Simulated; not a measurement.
**CHGeSi (quartet): trial inputs and their diagnosis at a displaced geometry (v2)**

3 inputs are run for CHGeSi (quartet) as typed; the log has to tell whether the result can be used and what must change.

Program: an electronic-structure code, Gaussian basis. Level of theory: the settings change from run to run. These are calculated values, not measurements.

25 further runs of the same task are left out: 11 that didn't finish, 14 set aside as unsound or not needed.

### 1 What is computed

The geometry is a PBE0/def2-TZVP stationary point (not a proven minimum) with its atoms shifted at random (size 0.100 Å). No spin-orbit coupling is included. The filled d shell of Ge may be among the frozen orbitals whatever the setting's name suggests; the logs give the count.

4 atoms, charge 0, spin multiplicity 4.

Atoms are counted from 1 here; the program's logs count them from 0.

Bond lengths: C1–Ge2 2.109 Å, C1–Si3 1.723 Å, C1–H4 1.159 Å, Ge2–Si3 2.395 Å. Angles: Ge2–C1–Si3 76.6°, Ge2–C1–H4 128.7°, Si3–C1–H4 154.1°, C1–Ge2–Si3 44.4°, C1–Si3–Ge2 59.0°.

### 2 Attempt 1

The input, in.yaml:

```yaml
crystal:
  periodic: [false, false, false]
  atoms:
    - {symbol: C, position_ang: [0.127130, -1.165942, -0.927169]}
    - {symbol: Ge, position_ang: [-0.037744, 0.061262, 0.780259]}
    - {symbol: Si, position_ang: [0.038876, 0.423543, -1.585948]}
    - {symbol: H, position_ang: [0.121985, -2.323284, -0.992030]}
basis:
  gaussian: {orbitals: cc-pVDZ}
correlation: {method: fic_mrcisd_q, electrons: outside_noble_gas, active_space: {window: {electrons: 5, orbitals: 5}}}
magnetization: {spin_polarized: true, initial_magnetization: 3}
```

Command:

```console
$ dft run in.yaml --threads 1 --pin off --events-out ev --progress --plain --max-ram 2393MiB
```

Standard output:

```text
Error: invalid value for `correlation.active_space`: it starts from restricted Hartree–Fock orbitals; set hamiltonian.xc: hf without magnetization.spin_polarized
```

It took 0.03 s on 1 thread of Intel Xeon Platinum 8488C, shared host.

Diagnosis: The run was refused. An active space is asked on unrestricted orbitals. Cure: drop spin_polarized: true.

### 3 Attempt 2

The input, in.yaml:

```yaml
crystal:
  periodic: [false, false, false]
  atoms:
    - {symbol: C, position_ang: [0.127130, -1.165942, -0.927169]}
    - {symbol: Ge, position_ang: [-0.037744, 0.061262, 0.780259]}
    - {symbol: Si, position_ang: [0.038876, 0.423543, -1.585948]}
    - {symbol: H, position_ang: [0.121985, -2.323284, -0.992030]}
basis:
  gaussian: {orbitals: cc-pVDZ}
magnetization: {spin_polarized: false, initial_magnetization: 3}
correlation: {method: sc_nevpt2, electrons: valence, active_space: {window: {electrons: 5, orbitals: 5}, states: [{multiplicity: 4, irrep: Sigma, weights: [1]}]}}
scf: {lower_state_search: off}
```

Launched as before.

Standard output:

```text
Functional definition: HF
  name "HF"
  cite "Fock, Z. Phys. 61, 126 (1930) doi:10.1007/BF01340294"
  parent pbe
  exchange = exact_x
  correlation = 0
these checks for a lower state are left out or cut short: stability, starts, cluster_reference, orbital_swaps, neighbouring_geometries, increment
1258 factors; integrals over basis functions are off by at most 1.6e-7 eV
mean field evaluation 1: about -65374.2303 eV, gradient 2.0e1 eV
mean field evaluation 2: about -65374.2794 eV, gradient 2.0e1 eV
mean field evaluation 4: about -65376.3377 eV, gradient 3.1e0 eV
mean field evaluation 8: about -65376.5579 eV, gradient 8.6e-1 eV
mean field evaluation 16: about -65376.5851 eV, gradient 6.3e-4 eV
mean field -65376.58507268 eV, -2402.5451875800 hartree, gradient 3.4e-6 eV, S^2 3.750000; 0 other end points of the search recorded, 0 dependent functions left out
reference -65376.58507268 eV, -2402.5451875800 hartree; 28, 25 occupied and 36, 39 virtual orbitals, 1258 factors
Error: the irrep Sigma is not accepted for these orbitals, which take A, or 1 to 1
```

Run time: 1.9 s. Hardware: 1 thread of Intel Xeon Platinum 8488C, shared host.

**Diagnosis.** The run stopped with an error. The symmetry label isn't in the molecule's group. To mend it, name an irrep that the log lists.

### 4 Attempt 3

The input, in.yaml:

```yaml
crystal:
  periodic: [false, false, false]
  atoms:
    - {symbol: C, position_ang: [0.127130, -1.165942, -0.927169]}
    - {symbol: Ge, position_ang: [-0.037744, 0.061262, 0.780259]}
    - {symbol: Si, position_ang: [0.038876, 0.423543, -1.585948]}
    - {symbol: H, position_ang: [0.121985, -2.323284, -0.992030]}
basis:
  gaussian: {orbitals: cc-pVDZ, fitting: {mean_field: def2-universal-jkfit}}
magnetization: {spin_polarized: true, initial_magnetization: 7}
hamiltonian: {xc: hf}
output: {forces: true, orbitals: {seedname: orbitals}}
```

The command is unchanged.

Standard output:

```text
Functional definition: HF
  name "HF"
  cite "Fock, Z. Phys. 61, 126 (1930) doi:10.1007/BF01340294"
  parent pbe
  exchange = exact_x
  correlation = 0
487 factors; integrals over basis functions are off by at most 2.8e-1 eV
mean field evaluation 1: about -65368.0839 eV, gradient 1.0e1 eV
mean field evaluation 2: about -65369.4593 eV, gradient 4.6e0 eV
mean field evaluation 4: about -65370.3270 eV, gradient 1.8e0 eV
mean field evaluation 8: about -65370.8011 eV, gradient 5.4e-1 eV
mean field evaluation 16: about -65370.5337 eV, gradient 1.5e0 eV
mean field evaluation 32: about -65370.5131 eV, gradient 1.7e0 eV
mean field evaluation 64: about -65370.8780 eV, gradient 2.2e-1 eV
mean field -65370.87925828 eV, -2402.3355027683 hartree, gradient 1.0e-5 eV, S^2 15.797217; 1 other end points of the search recorded, 0 dependent functions left out
the calculation of the forces begins
reference -65370.87925828 eV, -2402.3355027683 hartree; 30, 23 occupied and 34, 41 virtual orbitals, 487 factors
Total energy: -65370.87925828 eV, -2402.3355027683 hartree
Atom 0 at     0.127130    -1.165942    -0.927169 Å, force     0.383114    -6.657188     0.628878 eV/Å
Atom 1 at    -0.037744     0.061262     0.780259 Å, force    -0.253368    -0.505224     6.101869 eV/Å
Atom 2 at     0.038876     0.423543    -1.585948 Å, force    -0.062306     4.552639    -7.029602 eV/Å
Atom 3 at     0.121985    -2.323284    -0.992030 Å, force    -0.067440     2.609772     0.298855 eV/Å
Dipole moment:     0.001315    -0.105620    -0.119829 e Å
```

It took 2.1 s on 1 thread of Intel Xeon Platinum 8488C, shared host.

What is wrong: The run converged, which proves nothing about the input. Far too many unpaired electrons are asked for. Its energy belongs to the state of multiplicity 8, not to the quartet that was meant. Fix: set initial_magnetization to that of the wanted state.

### 5 How the runs ended

```csv
attempt,level,ended,cause,time
1,"MRCISD+Q(5,5)/cc-pVDZ",refused,an active space is asked on unrestricted orbitals,0.03 s
2,"NEVPT2(5,5)/cc-pVDZ",stopped by an error,the symmetry label isn't in the molecule's group,1.9 s
3,HF/cc-pVDZ,converged,far too many unpaired electrons are asked for,2.1 s
```

1 refused, 1 stopped by an error, 1 converged. The input that converges on a wrong geometry or spin is the dangerous one: no error points at it, so geometry and ⟨S²⟩ have to be checked.
